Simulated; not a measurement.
**GeH (doublet): PBE, r2SCAN, PBE0 over a scan of the distance Ge1–H2, cc-pVQZ**

Aim: run GeH (doublet) with these functionals over a scan of the distance Ge1–H2, and hold them against the top wave-function level at the same points.

The runs use an electronic-structure code, Gaussian basis; cc-pVQZ, all electrons in the functionals.

The runs, in order: PBE, r2SCAN, PBE0, at 1.312 Å; 1.434 Å; 1.601 Å; 1.784 Å; 1.946 Å; 2.265 Å; 2.550 Å; 2.918 Å; 3.483 Å; 4.372 Å; 5.486 Å.

10 further runs of the same task are left out: 1 for a known fault of the program, 9 that didn't finish. Runs told in other sessions of the task aren't counted.

## (1) The geometry

The geometry derives from a PBE0/def2-TZVP stationary point (not a proven minimum). One bond is set to the value named and the two fragments are kept rigid. No spin-orbit coupling is included. The filled d shell of Ge may be among the frozen orbitals whatever the setting's name suggests.

2 atoms, charge 0, spin multiplicity 2.

Atoms are counted from 1 here; the program's logs count them from 0.

Bond lengths: Ge1–H2 1.601 Å.

Geometry (Å):

```
Ge    0.00000    0.00000    0.00000
H     0.00000    0.00000    1.60124
```

No dispersion term is added.

The geometry shown and the zero of energy belong to the point 1.601 Å. The yardstick, UCCSDT(Q), and other wave-function levels (R restricted, U unrestricted, valence and pair active spaces) come from earlier runs.

## (2) PBE, 1.312 Å

The input, in.yaml:

```yaml
crystal:
  periodic: [false, false, false]
  atoms:
    - {symbol: Ge, position_ang: [0.000000, 0.000000, 0.000000]}
    - {symbol: H, position_ang: [0.000000, 0.000000, 1.312000]}
basis:
  gaussian: {orbitals: cc-pVQZ}
magnetization: {spin_polarized: true, initial_magnetization: 1}
hamiltonian: {xc: {name: PBE}}
output: {orbitals: {seedname: orbitals}}
```

The run is started by

```
$ dft run in.yaml --threads 2 --pin off --events-out ev --progress --plain --max-ram 24576MiB --backend cuda --devices 0, --max-vram 18GiB
```

What it wrote, cut to the lines that bear on the results:

```text
Functional definition: PBE
  name "PBE"
  cite "Perdew, Burke & Ernzerhof, Phys. Rev. Lett. 77, 3865 (1996) doi:10.1103/PhysRevLett.77.3865"
  parent pbe
[...]
464 factors; their error is unknown
[...]
mean field -56523.97356980 eV, -2077.2177153647 hartree, gradient 1.3e-5 eV, S^2 0.752849; 2 other end points of the search recorded, 0 dependent functions left out
reference -56523.97360387 eV, -2077.2177166169 hartree; 17, 16 occupied and 81, 82 virtual orbitals, 464 factors
Total energy: -56523.97360387 eV, -2077.2177166169 hartree
```

Wall time 7.5 s (1 × H100 (card shared with other runs) with 2 threads of AMD EPYC 7R13, shared host); peak host memory 0.76 GiB.

From the report: ⟨S²⟩ of the determinant 0.753 (pure doublet: 0.75).

## (3) PBE, 1.434 Å

in.yaml: that of step 2 with these lines changed.

```diff
@@ -4,3 +4,3 @@
     - {symbol: Ge, position_ang: [0.000000, 0.000000, 0.000000]}
-    - {symbol: H, position_ang: [0.000000, 0.000000, 1.312000]}
+    - {symbol: H, position_ang: [0.000000, 0.000000, 1.434000]}
 basis:
```

Same command.

What it wrote, cut to the lines that bear on the results:

```text
Functional definition: PBE
  name "PBE"
  cite "Perdew, Burke & Ernzerhof, Phys. Rev. Lett. 77, 3865 (1996) doi:10.1103/PhysRevLett.77.3865"
  parent pbe
[...]
464 factors; their error is unknown
[...]
mean field -56524.60778631 eV, -2077.2410223917 hartree, gradient 5.7e-5 eV, S^2 0.752864; 4 other end points of the search recorded, 0 dependent functions left out
reference -56524.60782050 eV, -2077.2410236482 hartree; 17, 16 occupied and 81, 82 virtual orbitals, 464 factors
Total energy: -56524.60782050 eV, -2077.2410236482 hartree
```

Wall time 3.9 s (1 × H100 (card shared with other runs) with 2 threads of AMD EPYC 7R13, shared host); peak host memory 0.76 GiB.

From the report: ⟨S²⟩ of the determinant 0.753 (pure doublet: 0.75).

## (4) PBE, 1.601 Å

in.yaml: that of step 3 with these lines changed.

```diff
@@ -4,3 +4,3 @@
     - {symbol: Ge, position_ang: [0.000000, 0.000000, 0.000000]}
-    - {symbol: H, position_ang: [0.000000, 0.000000, 1.434000]}
+    - {symbol: H, position_ang: [0.000000, 0.000000, 1.601240]}
 basis:
```

Launched as before.

What it wrote, cut to the lines that bear on the results:

```text
Functional definition: PBE
  name "PBE"
  cite "Perdew, Burke & Ernzerhof, Phys. Rev. Lett. 77, 3865 (1996) doi:10.1103/PhysRevLett.77.3865"
  parent pbe
[...]
464 factors; their error is unknown
[...]
mean field -56524.86613860 eV, -2077.2505166634 hartree, gradient 2.8e-5 eV, S^2 0.752946; 1 other end points of the search recorded, 0 dependent functions left out
reference -56524.86617238 eV, -2077.2505179046 hartree; 17, 16 occupied and 81, 82 virtual orbitals, 464 factors
Total energy: -56524.86617238 eV, -2077.2505179046 hartree
```

It took 2 s on 1 × H100 (card shared with other runs) with 2 threads of AMD EPYC 7R13, shared host; peak host memory 0.76 GiB.

From the report: ⟨S²⟩ of the determinant 0.753 (pure doublet: 0.75).

## (5) PBE, 1.784 Å

in.yaml: that of step 4 with these lines changed.

```diff
@@ -4,3 +4,3 @@
     - {symbol: Ge, position_ang: [0.000000, 0.000000, 0.000000]}
-    - {symbol: H, position_ang: [0.000000, 0.000000, 1.601240]}
+    - {symbol: H, position_ang: [0.000000, 0.000000, 1.784000]}
 basis:
```

Launched as before.

What it wrote, cut to the lines that bear on the results:

```text
Functional definition: PBE
  name "PBE"
  cite "Perdew, Burke & Ernzerhof, Phys. Rev. Lett. 77, 3865 (1996) doi:10.1103/PhysRevLett.77.3865"
  parent pbe
[...]
464 factors; their error is unknown
[...]
mean field -56524.72834476 eV, -2077.2454528331 hartree, gradient 3.4e-5 eV, S^2 0.753214; 1 other end points of the search recorded, 0 dependent functions left out
reference -56524.72837829 eV, -2077.2454540653 hartree; 17, 16 occupied and 81, 82 virtual orbitals, 464 factors
Total energy: -56524.72837829 eV, -2077.2454540653 hartree
```

It took 3.1 s on 1 × H100 (card shared with other runs) with 2 threads of AMD EPYC 7R13, shared host; peak host memory 0.76 GiB.

From the report: ⟨S²⟩ of the determinant 0.753 (pure doublet: 0.75).

From 1.601 Å: +13.3 kJ/mol.

## (6) PBE, 1.946 Å

in.yaml: that of step 5 with these lines changed.

```diff
@@ -4,3 +4,3 @@
     - {symbol: Ge, position_ang: [0.000000, 0.000000, 0.000000]}
-    - {symbol: H, position_ang: [0.000000, 0.000000, 1.784000]}
+    - {symbol: H, position_ang: [0.000000, 0.000000, 1.946000]}
 basis:
```

The command is unchanged.

What it wrote, cut to the lines that bear on the results:

```text
Functional definition: PBE
  name "PBE"
  cite "Perdew, Burke & Ernzerhof, Phys. Rev. Lett. 77, 3865 (1996) doi:10.1103/PhysRevLett.77.3865"
  parent pbe
[...]
464 factors; their error is unknown
[...]
mean field -56524.43715011 eV, -2077.2347516268 hartree, gradient 1.3e-5 eV, S^2 0.753798; 1 other end points of the search recorded, 0 dependent functions left out
reference -56524.43718385 eV, -2077.2347528669 hartree; 17, 16 occupied and 81, 82 virtual orbitals, 464 factors
Total energy: -56524.43718385 eV, -2077.2347528669 hartree
```

Run time: 2.7 s. Hardware: 1 × H100 (card shared with other runs) with 2 threads of AMD EPYC 7R13, shared host; peak host memory 0.76 GiB.

From the report: ⟨S²⟩ of the determinant 0.754 (pure doublet: 0.75).

From 1.601 Å: +41.4 kJ/mol.

## (7) PBE, 2.265 Å

in.yaml: that of step 6 with these lines changed.

```diff
@@ -4,3 +4,3 @@
     - {symbol: Ge, position_ang: [0.000000, 0.000000, 0.000000]}
-    - {symbol: H, position_ang: [0.000000, 0.000000, 1.946000]}
+    - {symbol: H, position_ang: [0.000000, 0.000000, 2.265000]}
 basis:
```

The command is unchanged.

What it wrote, cut to the lines that bear on the results:

```text
Functional definition: PBE
  name "PBE"
  cite "Perdew, Burke & Ernzerhof, Phys. Rev. Lett. 77, 3865 (1996) doi:10.1103/PhysRevLett.77.3865"
  parent pbe
[...]
464 factors; their error is unknown
[...]
mean field -56523.71986306 eV, -2077.2083918142 hartree, gradient 2.4e-5 eV, S^2 0.758260; 13 other end points of the search recorded, 0 dependent functions left out
reference -56523.71989717 eV, -2077.2083930676 hartree; 17, 16 occupied and 81, 82 virtual orbitals, 464 factors
Total energy: -56523.71989717 eV, -2077.2083930676 hartree
```

Run time: 5.5 s. Hardware: 1 × H100 (card shared with other runs) with 2 threads of AMD EPYC 7R13, shared host; peak host memory 0.76 GiB.

From the report: ⟨S²⟩ of the determinant 0.758 (pure doublet: 0.75).

From 1.601 Å: +110.6 kJ/mol.

## (8) PBE, 2.550 Å

in.yaml: that of step 7 with these lines changed.

```diff
@@ -4,3 +4,3 @@
     - {symbol: Ge, position_ang: [0.000000, 0.000000, 0.000000]}
-    - {symbol: H, position_ang: [0.000000, 0.000000, 2.265000]}
+    - {symbol: H, position_ang: [0.000000, 0.000000, 2.550000]}
 basis:
```

Same command.

What it wrote, cut to the lines that bear on the results:

```text
Functional definition: PBE
  name "PBE"
  cite "Perdew, Burke & Ernzerhof, Phys. Rev. Lett. 77, 3865 (1996) doi:10.1103/PhysRevLett.77.3865"
  parent pbe
[...]
464 factors; their error is unknown
[...]
mean field -56523.09699248 eV, -2077.1855017424 hartree, gradient 1.2e-5 eV, S^2 0.789431; 12 other end points of the search recorded, 0 dependent functions left out
reference -56523.09702724 eV, -2077.1855030198 hartree; 17, 16 occupied and 81, 82 virtual orbitals, 464 factors
Total energy: -56523.09702724 eV, -2077.1855030198 hartree
```

It took 2.7 s on 1 × H100 (card shared with other runs) with 2 threads of AMD EPYC 7R13, shared host; peak host memory 0.77 GiB.

From the report: ⟨S²⟩ of the determinant 0.789 (pure doublet: 0.75).

From 1.601 Å: +170.7 kJ/mol.

## (9) PBE, 2.918 Å

in.yaml: that of step 8 with these lines changed.

```diff
@@ -4,3 +4,3 @@
     - {symbol: Ge, position_ang: [0.000000, 0.000000, 0.000000]}
-    - {symbol: H, position_ang: [0.000000, 0.000000, 2.550000]}
+    - {symbol: H, position_ang: [0.000000, 0.000000, 2.918000]}
 basis:
```

Launched as before.

What it wrote, cut to the lines that bear on the results:

```text
Functional definition: PBE
  name "PBE"
  cite "Perdew, Burke & Ernzerhof, Phys. Rev. Lett. 77, 3865 (1996) doi:10.1103/PhysRevLett.77.3865"
  parent pbe
[...]
464 factors; their error is unknown
[...]
mean field -56522.49539355 eV, -2077.1633933894 hartree, gradient 1.2e-5 eV, S^2 1.139293; 13 other end points of the search recorded, 0 dependent functions left out
reference -56522.49543102 eV, -2077.1633947667 hartree; 17, 16 occupied and 81, 82 virtual orbitals, 464 factors
Total energy: -56522.49543102 eV, -2077.1633947667 hartree
```

It took 3.9 s on 1 × H100 (card shared with other runs) with 2 threads of AMD EPYC 7R13, shared host; peak host memory 0.77 GiB.

From the report: ⟨S²⟩ of the determinant 1.139 (pure doublet: 0.75).

From 1.601 Å: +228.7 kJ/mol.

## (10) PBE, 3.483 Å

in.yaml: that of step 9 with these lines changed.

```diff
@@ -4,3 +4,3 @@
     - {symbol: Ge, position_ang: [0.000000, 0.000000, 0.000000]}
-    - {symbol: H, position_ang: [0.000000, 0.000000, 2.918000]}
+    - {symbol: H, position_ang: [0.000000, 0.000000, 3.483000]}
 basis:
```

Same command.

What it wrote, cut to the lines that bear on the results:

```text
Functional definition: PBE
  name "PBE"
  cite "Perdew, Burke & Ernzerhof, Phys. Rev. Lett. 77, 3865 (1996) doi:10.1103/PhysRevLett.77.3865"
  parent pbe
[...]
464 factors; their error is unknown
[...]
mean field -56522.09773204 eV, -2077.1487795985 hartree, gradient 1.4e-6 eV, S^2 1.571463; 13 other end points of the search recorded, 0 dependent functions left out
reference -56522.09777207 eV, -2077.1487810698 hartree; 17, 16 occupied and 81, 82 virtual orbitals, 464 factors
Total energy: -56522.09777207 eV, -2077.1487810698 hartree
```

Wall time 15 s (1 × H100 (card shared with other runs) with 2 threads of AMD EPYC 7R13, shared host); peak host memory 0.77 GiB.

From the report: ⟨S²⟩ of the determinant 1.571 (pure doublet: 0.75). The determinant of PBE (⟨S²⟩ 1.57) is far from a pure spin state, so its energy mixes those of several spin states; that is harmless only where they are near-degenerate.

From 1.601 Å: +267.1 kJ/mol.

## (11) PBE, 4.372 Å

in.yaml: that of step 10 with these lines changed.

```diff
@@ -4,3 +4,3 @@
     - {symbol: Ge, position_ang: [0.000000, 0.000000, 0.000000]}
-    - {symbol: H, position_ang: [0.000000, 0.000000, 3.483000]}
+    - {symbol: H, position_ang: [0.000000, 0.000000, 4.372000]}
 basis:
```

Same command.

What it wrote, cut to the lines that bear on the results:

```text
Functional definition: PBE
  name "PBE"
  cite "Perdew, Burke & Ernzerhof, Phys. Rev. Lett. 77, 3865 (1996) doi:10.1103/PhysRevLett.77.3865"
  parent pbe
[...]
464 factors; their error is unknown
[...]
mean field -56521.97340669 eV, -2077.1442107263 hartree, gradient 3.9e-6 eV, S^2 1.741182; 13 other end points of the search recorded, 0 dependent functions left out
reference -56521.97344814 eV, -2077.1442122493 hartree; 17, 16 occupied and 81, 82 virtual orbitals, 464 factors
Total energy: -56521.97344814 eV, -2077.1442122493 hartree
```

Run time: 32 s. Hardware: 1 × H100 (card shared with other runs) with 2 threads of AMD EPYC 7R13, shared host; peak host memory 0.77 GiB.

From the report: ⟨S²⟩ of the determinant 1.741 (pure doublet: 0.75). The determinant of PBE (⟨S²⟩ 1.74) is far from a pure spin state, so its energy mixes those of several spin states; that is harmless only where they are near-degenerate.

From 1.601 Å: +279.1 kJ/mol.

## (12) PBE, 5.486 Å

in.yaml: that of step 11 with these lines changed.

```diff
@@ -4,3 +4,3 @@
     - {symbol: Ge, position_ang: [0.000000, 0.000000, 0.000000]}
-    - {symbol: H, position_ang: [0.000000, 0.000000, 4.372000]}
+    - {symbol: H, position_ang: [0.000000, 0.000000, 5.486000]}
 basis:
```

The command is unchanged.

What it wrote, cut to the lines that bear on the results:

```text
Functional definition: PBE
  name "PBE"
  cite "Perdew, Burke & Ernzerhof, Phys. Rev. Lett. 77, 3865 (1996) doi:10.1103/PhysRevLett.77.3865"
  parent pbe
[...]
464 factors; their error is unknown
[...]
mean field -56521.96170600 eV, -2077.1437807339 hartree, gradient 1.3e-6 eV, S^2 1.751666; 10 other end points of the search recorded, 0 dependent functions left out
reference -56521.96175326 eV, -2077.1437824704 hartree; 17, 16 occupied and 81, 82 virtual orbitals, 464 factors
Total energy: -56521.96175326 eV, -2077.1437824704 hartree
```

Wall time 12 s (1 × H100 (card shared with other runs) with 2 threads of AMD EPYC 7R13, shared host); peak host memory 0.77 GiB.

From the report: ⟨S²⟩ of the determinant 1.752 (pure doublet: 0.75). The determinant of PBE (⟨S²⟩ 1.75) is far from a pure spin state, so its energy mixes those of several spin states; that is harmless only where they are near-degenerate.

From 1.601 Å: +280.2 kJ/mol.

## (13) r2SCAN, 1.312 Å

The input, in.yaml:

```yaml
crystal:
  periodic: [false, false, false]
  atoms:
    - {symbol: Ge, position_ang: [0.000000, 0.000000, 0.000000]}
    - {symbol: H, position_ang: [0.000000, 0.000000, 1.312000]}
basis:
  gaussian: {orbitals: cc-pVQZ}
magnetization: {spin_polarized: true, initial_magnetization: 1}
hamiltonian: {xc: {name: r2SCAN}}
output: {forces: true}
```

Launched as before.

What it wrote, cut to the lines that bear on the results:

```text
Functional definition: r2SCAN
  name "r2SCAN"
  cite "Furness, Kaplan, Ning, Perdew & Sun, J. Phys. Chem. Lett. 11, 8208 (2020) doi:10.1021/acs.jpclett.0c02405"
  cite "Furness, Kaplan, Ning, Perdew & Sun, J. Phys. Chem. Lett. 11, 9248 (2020) doi:10.1021/acs.jpclett.0c03077"
  parent r2scan
[...]
464 factors; their error is unknown
[...]
mean field -56532.29789773 eV, -2077.5236287737 hartree, gradient 3.8e-6 eV, S^2 0.756311; 2 other end points of the search recorded, 0 dependent functions left out
[...]
reference -56532.29791267 eV, -2077.5236293227 hartree; 17, 16 occupied and 81, 82 virtual orbitals, 464 factors
Total energy: -56532.29791267 eV, -2077.5236293227 hartree
Atom 0 at     0.000000     0.000000     0.000000 Å, force    -0.000000     0.000000    -7.194451 eV/Å
Atom 1 at     0.000000     0.000000     1.312000 Å, force     0.000000    -0.000000     7.194451 eV/Å
Dipole moment:     0.000000    -0.000000     0.144364 e Å
```

Wall time 7.5 s (1 × H100 (card shared with other runs) with 2 threads of AMD EPYC 7R13, shared host); peak host memory 0.77 GiB.

From the report: ⟨S²⟩ of the determinant 0.756 (pure doublet: 0.75).

## (14) r2SCAN, 1.434 Å

The input, in.yaml:

```yaml
crystal:
  periodic: [false, false, false]
  atoms:
    - {symbol: Ge, position_ang: [0.000000, 0.000000, 0.000000]}
    - {symbol: H, position_ang: [0.000000, 0.000000, 1.434000]}
basis:
  gaussian: {orbitals: cc-pVQZ}
magnetization: {spin_polarized: true, initial_magnetization: 1}
hamiltonian: {xc: {name: r2SCAN}}
```

Same command.

What it wrote, cut to the lines that bear on the results:

```text
Functional definition: r2SCAN
  name "r2SCAN"
  cite "Furness, Kaplan, Ning, Perdew & Sun, J. Phys. Chem. Lett. 11, 8208 (2020) doi:10.1021/acs.jpclett.0c02405"
  cite "Furness, Kaplan, Ning, Perdew & Sun, J. Phys. Chem. Lett. 11, 9248 (2020) doi:10.1021/acs.jpclett.0c03077"
  parent r2scan
[...]
464 factors; their error is unknown
[...]
mean field -56532.90084407 eV, -2077.5457866429 hartree, gradient 1.7e-5 eV, S^2 0.756380; 3 other end points of the search recorded, 0 dependent functions left out
reference -56532.90085886 eV, -2077.5457871865 hartree; 17, 16 occupied and 81, 82 virtual orbitals, 464 factors
Total energy: -56532.90085886 eV, -2077.5457871865 hartree
```

Wall time 3.9 s (1 × H100 (card shared with other runs) with 2 threads of AMD EPYC 7R13, shared host); peak host memory 0.77 GiB.

From the report: ⟨S²⟩ of the determinant 0.756 (pure doublet: 0.75).

## (15) r2SCAN, 1.601 Å

The input, in.yaml:

```yaml
crystal:
  periodic: [false, false, false]
  atoms:
    - {symbol: Ge, position_ang: [0.000000, 0.000000, 0.000000]}
    - {symbol: H, position_ang: [0.000000, 0.000000, 1.601240]}
basis:
  gaussian: {orbitals: cc-pVQZ}
magnetization: {spin_polarized: true, initial_magnetization: 1}
hamiltonian: {xc: {name: r2SCAN}}
output: {forces: true}
```

Same command.

What it wrote, cut to the lines that bear on the results:

```text
Functional definition: r2SCAN
  name "r2SCAN"
  cite "Furness, Kaplan, Ning, Perdew & Sun, J. Phys. Chem. Lett. 11, 8208 (2020) doi:10.1021/acs.jpclett.0c02405"
  cite "Furness, Kaplan, Ning, Perdew & Sun, J. Phys. Chem. Lett. 11, 9248 (2020) doi:10.1021/acs.jpclett.0c03077"
  parent r2scan
[...]
464 factors; their error is unknown
[...]
mean field -56533.11592385 eV, -2077.5536906793 hartree, gradient 1.3e-5 eV, S^2 0.756531; 2 other end points of the search recorded, 0 dependent functions left out
[...]
reference -56533.11593848 eV, -2077.5536912168 hartree; 17, 16 occupied and 81, 82 virtual orbitals, 464 factors
Total energy: -56533.11593848 eV, -2077.5536912168 hartree
Atom 0 at     0.000000     0.000000     0.000000 Å, force     0.000000    -0.000000     0.097195 eV/Å
Atom 1 at     0.000000     0.000000     1.601240 Å, force     0.000000     0.000000    -0.097195 eV/Å
Dipole moment:     0.000000    -0.000000    -0.020993 e Å
```

It took 2.6 s on 1 × H100 (card shared with other runs) with 2 threads of AMD EPYC 7R13, shared host; peak host memory 0.77 GiB.

From the report: ⟨S²⟩ of the determinant 0.757 (pure doublet: 0.75).

## (16) r2SCAN, 1.784 Å

The input, in.yaml:

```yaml
crystal:
  periodic: [false, false, false]
  atoms:
    - {symbol: Ge, position_ang: [0.000000, 0.000000, 0.000000]}
    - {symbol: H, position_ang: [0.000000, 0.000000, 1.784000]}
basis:
  gaussian: {orbitals: cc-pVQZ}
magnetization: {spin_polarized: true, initial_magnetization: 1}
hamiltonian: {xc: {name: r2SCAN}}
```

Same command.

What it wrote, cut to the lines that bear on the results:

```text
Functional definition: r2SCAN
  name "r2SCAN"
  cite "Furness, Kaplan, Ning, Perdew & Sun, J. Phys. Chem. Lett. 11, 8208 (2020) doi:10.1021/acs.jpclett.0c02405"
  cite "Furness, Kaplan, Ning, Perdew & Sun, J. Phys. Chem. Lett. 11, 9248 (2020) doi:10.1021/acs.jpclett.0c03077"
  parent r2scan
[...]
464 factors; their error is unknown
[...]
mean field -56532.93257996 eV, -2077.5469529154 hartree, gradient 2.2e-5 eV, S^2 0.756885; 2 other end points of the search recorded, 0 dependent functions left out
reference -56532.93259462 eV, -2077.5469534544 hartree; 17, 16 occupied and 81, 82 virtual orbitals, 464 factors
Total energy: -56532.93259462 eV, -2077.5469534544 hartree
```

Run time: 4.3 s. Hardware: 1 × H100 (card shared with other runs) with 2 threads of AMD EPYC 7R13, shared host; peak host memory 0.77 GiB.

From the report: ⟨S²⟩ of the determinant 0.757 (pure doublet: 0.75).

From 1.601 Å: +17.7 kJ/mol.

## (17) r2SCAN, 1.946 Å

in.yaml: that of step 16 with these lines changed.

```diff
@@ -4,3 +4,3 @@
     - {symbol: Ge, position_ang: [0.000000, 0.000000, 0.000000]}
-    - {symbol: H, position_ang: [0.000000, 0.000000, 1.784000]}
+    - {symbol: H, position_ang: [0.000000, 0.000000, 1.946000]}
 basis:
```

Launched as before.

What it wrote, cut to the lines that bear on the results:

```text
Functional definition: r2SCAN
  name "r2SCAN"
  cite "Furness, Kaplan, Ning, Perdew & Sun, J. Phys. Chem. Lett. 11, 8208 (2020) doi:10.1021/acs.jpclett.0c02405"
  cite "Furness, Kaplan, Ning, Perdew & Sun, J. Phys. Chem. Lett. 11, 9248 (2020) doi:10.1021/acs.jpclett.0c03077"
  parent r2scan
[...]
464 factors; their error is unknown
[...]
mean field -56532.60392713 eV, -2077.5348751467 hartree, gradient 5.0e-5 eV, S^2 0.757649; 4 other end points of the search recorded, 0 dependent functions left out
reference -56532.60394190 eV, -2077.5348756896 hartree; 17, 16 occupied and 81, 82 virtual orbitals, 464 factors
Total energy: -56532.60394190 eV, -2077.5348756896 hartree
```

Wall time 4.8 s (1 × H100 (card shared with other runs) with 2 threads of AMD EPYC 7R13, shared host); peak host memory 0.78 GiB.

From the report: ⟨S²⟩ of the determinant 0.758 (pure doublet: 0.75).

From 1.601 Å: +49.4 kJ/mol.

[end of part 1 of 3]
